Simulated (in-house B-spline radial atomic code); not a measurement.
# Es⁶⁺: ionisation energy by several methods

Wanted: one ionisation energy, Es⁶⁺ to configuration [Rn] 5f6, up the ladder of functionals.

The numbers are computed with in-house B-spline radial atomic code version 1 (non-relativistic, several functionals, spin-polarised, exact exchange averaged over the configuration; spherical all-electron atom at the radial basis limit), except any that are marked as measured or tabulated.

### Step 1. Starting point

```
element       : einsteinium (Z = 99)
charge        : +6
electrons     : 93
configuration : [Rn] 5f7
nucleus       : point
```

The outer shells:

[Rn] 5f7
```
[Rn] core
5f [↑ ][↑ ][↑ ][↑ ][↑ ][↑ ][↑ ]
```

Where spins are not typed, each open shell is filled with up spins first.

### Step 2. B3LYP, a global hybrid

Settings, as recorded:

```ini
Z = 99
electrons = 93.0
configuration = [Rn] 5f7
hamiltonian = nr
method = b3lyp
spin_polarised = True
exact_exchange = averaged over the configuration
```

On the command line:

```bash
python run_scf.py task.json out
```

One command runs all members of the session, one after another, from task.json.

From the run's result record (rounded, not every field):

```text
{
  "status": "converged",
  "scf [iteration, energy, orbital gradient]": [
    [1, -30501.8675966, 1.33],
    [2, -30521.6875484, 0.952],
    [3, -30540.7859505, 0.213],
    [4, -30541.542522, 0.0747],
    [5, -30541.5906874, 0.0179],
    [6, -30541.5980598, 0.00611],
    [7, -30541.5988321, 0.000669],
    [8, -30541.5988406, 0.000101],
    [9, -30541.5988407, 3.6e-06],
    [10, -30541.5988407, 4.23e-07]
  ],
  "energy [hartree]": {"total": -30541.5988407, "kinetic": 30536.0398334, "nuclear": -72170.8914166, "coulomb": 11582.3590496, "exact_exchange": -96.762049019, "xc": -392.344258076},
  "orbitals [hartree, bohr; first row names the columns]": [
    ["name", "occ", "eps", "<r>", "<r^2>", "<1/r>", "r_max", "density_at_nucleus", "spin_orbit_zeta"],
    ["1s up", 1.0, -4307.9429, 0.015267, 0.0003113, 98.435, 0.01014, 305420.0, "-"],
    ["1s down", 1.0, -4307.943, 0.015267, 0.0003113, 98.435, 0.01014, 305420.0, "-"],
    ["2s up", 1.0, -762.47535, 0.063714, 0.0047531, 23.42, 0.054744, 34534.0, "-"],
    ["2s down", 1.0, -762.46929, 0.063713, 0.004753, 23.42, 0.054744, 34535.0, "-"],
    ["2p up", 3.0, -739.52853, 0.053687, 0.0034838, 23.465, 0.042332, "-", 91.206],
    ["2p down", 3.0, -739.52494, 0.053686, 0.0034837, 23.466, 0.042332, "-", 91.208],
    ["3s up", 1.0, -199.81683, 0.1577, 0.028308, 9.2864, 0.14726, 8107.1, "-"],
    ["3s down", 1.0, -199.74768, 0.15769, 0.028306, 9.2871, 0.14725, 8108.6, "-"],
    ["3p up", 3.0, -188.40495, 0.14929, 0.025736, 9.2535, 0.13776, "-", 20.935],
    ["3p down", 3.0, -188.33834, 0.14928, 0.025733, 9.2544, 0.13775, "-", 20.94],
    ["3d up", 5.0, -167.11909, 0.12898, 0.01934, 9.2105, 0.10704, "-", 3.5381],
    ["3d down", 5.0, -167.0628, 0.12896, 0.019334, 9.2118, 0.10702, "-", 3.5395],
    ["4s up", 1.0, -55.001422, 0.3319, 0.12379, 4.272, 0.31794, 2245.7, "-"],
    ["4s down", 1.0, -54.974768, 0.3318, 0.12369, 4.2727, 0.31796, 2246.0, "-"],
    ["4p up", 3.0, -49.581741, 0.33009, 0.12329, 4.1998, 0.31398, "-", 5.6083],
    ["4p down", 3.0, -49.553087, 0.32998, 0.12318, 4.2005, 0.314, "-", 5.609],
    ["4d up", 5.0, -39.451654, 0.32363, 0.12007, 4.06, 0.30046, "-", 0.87407],
    ["4d down", 5.0, -39.416963, 0.32348, 0.11993, 4.0606, 0.3005, "-", 0.874],
    ["5s up", 1.0, -14.743855, 0.66905, 0.49907, 2.0347, 0.64038, 606.24, "-"],
    ["5s down", 1.0, -14.521092, 0.66748, 0.49689, 2.0413, 0.63896, 611.0, "-"],
    ["5p up", 3.0, -12.518416, 0.69176, 0.53568, 1.9493, 0.65572, "-", 1.4307],
    ["5p down", 3.0, -12.281404, 0.69017, 0.53344, 1.9556, 0.6541, "-", 1.4421],
    ["4f up", 7.0, -25.314196, 0.30526, 0.10791, 3.8496, 0.25103, "-", 0.19171],
    ["4f down", 7.0, -25.250662, 0.30527, 0.10787, 3.8484, 0.25126, "-", 0.19147],
    ["5d up", 5.0, -8.5526902, 0.74998, 0.63584, 1.7625, 0.69178, "-", 0.19167],
    ["5d down", 5.0, -8.2801836, 0.74898, 0.63472, 1.7667, 0.68977, "-", 0.19289],
    ["6s up", 1.0, -4.2629738, 1.399, 2.1705, 0.92815, 1.3137, 134.95, "-"],
    ["6s down", 1.0, -4.1584258, 1.4179, 2.2282, 0.91135, 1.3258, 128.27, "-"],
    ["6p up", 3.0, -3.5232342, 1.5122, 2.5422, 0.85339, 1.4045, "-", 0.28965],
    ["6p down", 3.0, -3.4372075, 1.5358, 2.6201, 0.83565, 1.4208, "-", 0.27284],
    ["5f up", 7.0, -3.7588861, 0.92946, 1.0037, 1.3871, 0.7876, "-", 0.027022]
  ],
  "sum_r [bohr^k]": {"-1": 728.9989, "1": 44.57857, "2": 41.60035},
  "density_at_nucleus [bohr^-3]": 702101.8,
  "spin_density_at_nucleus [bohr^-3]": -0.74779,
  "mass_velocity [hartree]": -8317.126,
  "darwin [hartree]": 5814.144,
  "radius_at_0.001 [bohr]": 3.064,
  "radius_enclosing_fraction [bohr]": {"0.5": 0.3142, "0.9": 1.132, "0.99": 2.08},
  "slater [hartree]": {
    "F0(6p up,6p up)": 0.59402,
    "F2(6p up,6p up)": 0.32888,
    "F0(6p up,6p down)": 0.58949,
    "F2(6p up,6p down)": 0.32689,
    "F0(6p up,5f up)": 0.6942,
    "F2(6p up,5f up)": 0.2804,
    "G2(6p up,5f up)": 0.13092,
    "G4(6p up,5f up)": 0.10606,
    "F0(6p down,6p down)": 0.58511,
    "F2(6p down,6p down)": 0.32509,
    "F0(6p down,5f up)": 0.68549,
    "F2(6p down,5f up)": 0.27395,
    "F0(5f up,5f up)": 0.9706,
    "F2(5f up,5f up)": 0.49785,
    "F4(5f up,5f up)": 0.33127,
    "F6(5f up,5f up)": 0.24566
  },
  "ionisation_energy [hartree]": 4.03769267
}
```

Wall time 0.74 s (1 thread, shared host).

The run also solves the next ion with the same method; the record keeps the difference, ionisation_energy. radius_at_0.001 is where the density falls to 0.001 electrons per bohr³.

Radial density 4πr²n(r) and radial functions P(r) = rR(r):

| r (bohr) | 4πr²n | 6p down | 5f up |
| --- | --- | --- | --- |
| 0.00142 | 13.43 | 0.0021 | 0.0000 |
| 0.00219 | 27.43 | 0.0047 | 0.0000 |
| 0.00338 | 51.67 | 0.0107 | 0.0000 |
| 0.00522 | 85.92 | 0.0231 | 0.0000 |
| 0.00805 | 118.6 | 0.0476 | 0.0001 |
| 0.0124 | 128.6 | 0.0899 | 0.0004 |
| 0.0192 | 120.2 | 0.1486 | 0.0022 |
| 0.0296 | 146.1 | 0.1891 | 0.0097 |
| 0.0456 | 186.6 | 0.1295 | 0.0382 |
| 0.0704 | 163.7 | -0.0892 | 0.1272 |
| 0.109 | 182.9 | -0.2625 | 0.3297 |
| 0.168 | 140.6 | 0.0157 | 0.5793 |
| 0.258 | 140.4 | 0.3663 | 0.5272 |
| 0.399 | 75.55 | -0.1344 | -0.1619 |
| 0.615 | 49.84 | -0.5004 | -0.9919 |
| 0.949 | 25.76 | 0.4092 | -1.0706 |
| 1.46 | 10.71 | 0.9816 | -0.5440 |
| 2.26 | 1.701 | 0.4784 | -0.1239 |
| 3.48 | 0.02492 | 0.0636 | -0.0096 |
| 5.38 | 9.260e-06 | 0.0013 | -0.0001 |

On the record's full grid the radial density has clear maxima near r = 0.012, 0.046, 0.11, 0.26 bohr.

### Step 3. B97-1, a global hybrid

The settings differ from step 2 so:

```diff
@@ -4,3 +4,3 @@
 hamiltonian = nr
-method = b3lyp
+method = b97_1
 spin_polarised = True
```

From the record:

```text
{
  "status": "converged",
  "iterations": 10,
  "energy [hartree]": {"total": -30541.1076493, "kinetic": 30535.0746542, "nuclear": -72170.3854652, "coulomb": 11582.820163, "exact_exchange": -101.599633446, "xc": -387.017367831},
  "orbitals [hartree, bohr; first row names the columns]": [
    ["name", "occ", "eps", "<r>"],
    ["1s up", 1.0, -4307.9935, 0.015267],
    ["1s down", 1.0, -4307.9935, 0.015267],
    ["2s up", 1.0, -762.58436, 0.063715],
    ["2s down", 1.0, -762.57759, 0.063714],
    ["2p up", 3.0, -739.57996, 0.053691],
    ["2p down", 3.0, -739.57589, 0.05369],
    ["3s up", 1.0, -199.88959, 0.15771],
    ["3s down", 1.0, -199.82241, 0.1577],
    ["3p up", 3.0, -188.45971, 0.14931],
    ["3p down", 3.0, -188.39472, 0.1493],
    ["3d up", 5.0, -167.17427, 0.12899],
    ["3d down", 5.0, -167.1184, 0.12897],
    ["4s up", 1.0, -55.030877, 0.33197],
    ["4s down", 1.0, -54.99664, 0.33183],
    ["4p up", 3.0, -49.606833, 0.33017],
    ["4p down", 3.0, -49.570683, 0.33001],
    ["4d up", 5.0, -39.478814, 0.32368],
    ["4d down", 5.0, -39.437271, 0.32347],
    ["5s up", 1.0, -14.749838, 0.669],
    ["5s down", 1.0, -14.537374, 0.66737],
    ["5p up", 3.0, -12.522357, 0.69183],
    ["5p down", 3.0, -12.294767, 0.68998],
    ["4f up", 7.0, -25.341627, 0.30525],
    ["4f down", 7.0, -25.27325, 0.30522],
    ["5d up", 5.0, -8.5563419, 0.75026],
    ["5d down", 5.0, -8.2889728, 0.74854],
    ["6s up", 1.0, -4.2725157, 1.3963],
    ["6s down", 1.0, -4.1612123, 1.4188],
    ["6p up", 3.0, -3.5279419, 1.5078],
    ["6p down", 3.0, -3.4394396, 1.5347],
    ["5f up", 7.0, -3.7626182, 0.92992]
  ],
  "sum_r [bohr^k]": {"-1": 728.9938, "1": 44.56235, "2": 41.53304},
  "ionisation_energy [hartree]": 4.03694778
}
```

It took 0.47 s on 1 thread, shared host.

### Step 4. M06-2X, a global hybrid

The settings differ from step 3 so:

```diff
@@ -4,3 +4,3 @@
 hamiltonian = nr
-method = b97_1
+method = m062x
 spin_polarised = True
```

From the record:

```text
{
  "status": "converged",
  "iterations": 9,
  "energy [hartree]": {"total": -30543.9070793, "kinetic": 30538.1197174, "nuclear": -72175.5841761, "coulomb": 11585.0360715, "exact_exchange": -261.259955421, "xc": -230.21873676},
  "orbitals [hartree, bohr; first row names the columns]": [
    ["name", "occ", "eps", "<r>"],
    ["1s up", 1.0, -4315.5702, 0.015271],
    ["1s down", 1.0, -4315.5699, 0.015271],
    ["2s up", 1.0, -765.34285, 0.063735],
    ["2s down", 1.0, -765.33509, 0.063734],
    ["2p up", 3.0, -742.61025, 0.053682],
    ["2p down", 3.0, -742.60578, 0.053681],
    ["3s up", 1.0, -201.299, 0.15782],
    ["3s down", 1.0, -201.24914, 0.15782],
    ["3p up", 3.0, -189.90096, 0.14934],
    ["3p down", 3.0, -189.84209, 0.14934],
    ["3d up", 5.0, -168.47662, 0.12901],
    ["3d down", 5.0, -168.4074, 0.12899],
    ["4s up", 1.0, -55.759976, 0.33249],
    ["4s down", 1.0, -55.719335, 0.33239],
    ["4p up", 3.0, -50.339849, 0.3304],
    ["4p down", 3.0, -50.298952, 0.33027],
    ["4d up", 5.0, -40.143147, 0.32362],
    ["4d down", 5.0, -40.101116, 0.32339],
    ["5s up", 1.0, -15.079604, 0.66909],
    ["5s down", 1.0, -14.873363, 0.66751],
    ["5p up", 3.0, -12.837007, 0.69201],
    ["5p down", 3.0, -12.595435, 0.68995],
    ["4f up", 7.0, -25.854515, 0.30498],
    ["4f down", 7.0, -25.772433, 0.30516],
    ["5d up", 5.0, -8.8132207, 0.75177],
    ["5d down", 5.0, -8.4738552, 0.74891],
    ["6s up", 1.0, -4.4662022, 1.3913],
    ["6s down", 1.0, -4.3005616, 1.4168],
    ["6p up", 3.0, -3.6624339, 1.4977],
    ["6p down", 3.0, -3.5260053, 1.5329],
    ["5f up", 7.0, -3.9086849, 0.93046]
  ],
  "sum_r [bohr^k]": {"-1": 729.0463, "1": 44.53357, "2": 41.43015},
  "ionisation_energy [hartree]": 4.03059201
}
```

It took 0.64 s on 1 thread, shared host.

Meta-GGA runs start from a PBE run whose iterations are not counted.

### Step 5. CAM-B3LYP, a range-separated hybrid

The settings differ from step 4 so:

```diff
@@ -4,3 +4,3 @@
 hamiltonian = nr
-method = m062x
+method = camb3lyp
 spin_polarised = True
```

From the record:

```text
{
  "status": "converged",
  "iterations": 10,
  "energy [hartree]": {"total": -30542.2608873, "kinetic": 30537.2154994, "nuclear": -72172.0926752, "coulomb": 11582.3896702, "exact_exchange": -99.7831473562, "xc": -389.990234384},
  "orbitals [hartree, bohr; first row names the columns]": [
    ["name", "occ", "eps", "<r>"],
    ["1s up", 1.0, -4307.9663, 0.015266],
    ["1s down", 1.0, -4307.9664, 0.015266],
    ["2s up", 1.0, -762.47071, 0.063712],
    ["2s down", 1.0, -762.46485, 0.063711],
    ["2p up", 3.0, -739.524, 0.053685],
    ["2p down", 3.0, -739.52056, 0.053685],
    ["3s up", 1.0, -199.84687, 0.15769],
    ["3s down", 1.0, -199.77787, 0.15769],
    ["3p up", 3.0, -188.43723, 0.14929],
    ["3p down", 3.0, -188.37095, 0.14928],
    ["3d up", 5.0, -167.15733, 0.12898],
    ["3d down", 5.0, -167.10173, 0.12896],
    ["4s up", 1.0, -55.054886, 0.3319],
    ["4s down", 1.0, -55.028516, 0.3318],
    ["4p up", 3.0, -49.637107, 0.3301],
    ["4p down", 3.0, -49.608741, 0.32998],
    ["4d up", 5.0, -39.511104, 0.32363],
    ["4d down", 5.0, -39.476663, 0.32348],
    ["5s up", 1.0, -14.81252, 0.66905],
    ["5s down", 1.0, -14.590655, 0.6675],
    ["5p up", 3.0, -12.588722, 0.69177],
    ["5p down", 3.0, -12.353036, 0.6902],
    ["4f up", 7.0, -25.37945, 0.30526],
    ["4f down", 7.0, -25.316625, 0.30527],
    ["5d up", 5.0, -8.626269, 0.75016],
    ["5d down", 5.0, -8.3528236, 0.74903],
    ["6s up", 1.0, -4.3430631, 1.4006],
    ["6s down", 1.0, -4.2386642, 1.4195],
    ["6p up", 3.0, -3.5922734, 1.5124],
    ["6p down", 3.0, -3.5057329, 1.536],
    ["5f up", 7.0, -3.8311442, 0.92914]
  ],
  "sum_r [bohr^k]": {"-1": 729.011, "1": 44.58173, "2": 41.61488},
  "ionisation_energy [hartree]": 4.03465638
}
```

It took 2.4 s on 1 thread, shared host.

### Step 6. BHandHLYP, a global hybrid

The settings differ from step 5 so:

```diff
@@ -4,3 +4,3 @@
 hamiltonian = nr
-method = camb3lyp
+method = bhandhlyp
 spin_polarised = True
```

From the record:

```text
{
  "status": "converged",
  "iterations": 11,
  "energy [hartree]": {"total": -30541.5785101, "kinetic": 30536.9666051, "nuclear": -72171.950247, "coulomb": 11582.5266906, "exact_exchange": -241.934395934, "xc": -247.187162865},
  "orbitals [hartree, bohr; first row names the columns]": [
    ["name", "occ", "eps", "<r>"],
    ["1s up", 1.0, -4316.2306, 0.015266],
    ["1s down", 1.0, -4316.2308, 0.015266],
    ["2s up", 1.0, -766.04249, 0.063706],
    ["2s down", 1.0, -766.0351, 0.063704],
    ["2p up", 3.0, -742.72865, 0.053695],
    ["2p down", 3.0, -742.72418, 0.053694],
    ["3s up", 1.0, -201.63998, 0.15764],
    ["3s down", 1.0, -201.55526, 0.15763],
    ["3p up", 3.0, -190.05532, 0.14929],
    ["3p down", 3.0, -189.97018, 0.14927],
    ["3d up", 5.0, -168.53642, 0.12903],
    ["3d down", 5.0, -168.45633, 0.129],
    ["4s up", 1.0, -55.987011, 0.33145],
    ["4s down", 1.0, -55.955857, 0.33132],
    ["4p up", 3.0, -50.467201, 0.32973],
    ["4p down", 3.0, -50.433267, 0.32957],
    ["4d up", 5.0, -40.176023, 0.32334],
    ["4d down", 5.0, -40.133819, 0.32313],
    ["5s up", 1.0, -15.221196, 0.66925],
    ["5s down", 1.0, -14.936958, 0.66725],
    ["5p up", 3.0, -12.934988, 0.69221],
    ["5p down", 3.0, -12.621656, 0.69009],
    ["4f up", 7.0, -25.820646, 0.30499],
    ["4f down", 7.0, -25.730063, 0.30519],
    ["5d up", 5.0, -8.8571745, 0.75099],
    ["5d down", 5.0, -8.4641831, 0.74943],
    ["6s up", 1.0, -4.4025945, 1.4018],
    ["6s down", 1.0, -4.2869446, 1.4224],
    ["6p up", 3.0, -3.6098781, 1.5137],
    ["6p down", 3.0, -3.5137138, 1.5396],
    ["5f up", 7.0, -3.899789, 0.92671]
  ],
  "sum_r [bohr^k]": {"-1": 729.0096, "1": 44.58214, "2": 41.62126},
  "ionisation_energy [hartree]": 4.03782441
}
```

It took 0.48 s on 1 thread, shared host.

### Step 7. All methods side by side

| method | rung | total energy (hartree) | ΔSCF (eV) | −ε highest (eV) | ΔSCF less tabulated (eV) |
| --- | --- | --- | --- | --- | --- |
| B3LYP | global hybrid | -30541.5988 | 109.87 | 93.53 (6p down) | +12.87 |
| B97-1 | global hybrid | -30541.1076 | 109.85 | 93.59 (6p down) | +12.85 |
| M06-2X | global hybrid | -30543.9071 | 109.68 | 95.95 (6p down) | +12.68 |
| BHandHLYP | global hybrid | -30541.5785 | 109.87 | 95.61 (6p down) | +12.87 |
| CAM-B3LYP | range-separated hybrid | -30542.2609 | 109.79 | 95.40 (6p down) | +12.79 |

**Reading.** Against the tabulated ionisation energy, 97 ± 2 eV (tabulated theoretical; NIST Atomic Spectra Database), the best here is M06-2X (+12.68 eV) and the worst BHandHLYP (+12.87 eV, or 13 %). All methods miss on the same side by much the same amount, which points to something that they share. These runs lack relativity altogether, which can outweigh the gaps between the methods, so the nearest may be so by luck. These runs leave out relativity, which matters at this nuclear charge. Open shells are averaged (over orientations, and over spins where the run is restricted), while tables refer to the lowest levels. ΔSCF removes a 5f electron, which is never the highest level here, so the two columns refer to different electrons.

What each method cost (CPU seconds, one thread, shared host; runs marked * also made radial tables):

| method | CPU time | miss (eV) |
| --- | --- | --- |
| B97-1* | 0.47 s | +12.85 |
| BHandHLYP | 0.48 s | +12.87 |
| M06-2X* | 0.64 s | +12.68 |
| B3LYP* | 0.74 s | +12.87 |
| CAM-B3LYP | 2.4 s | +12.79 |
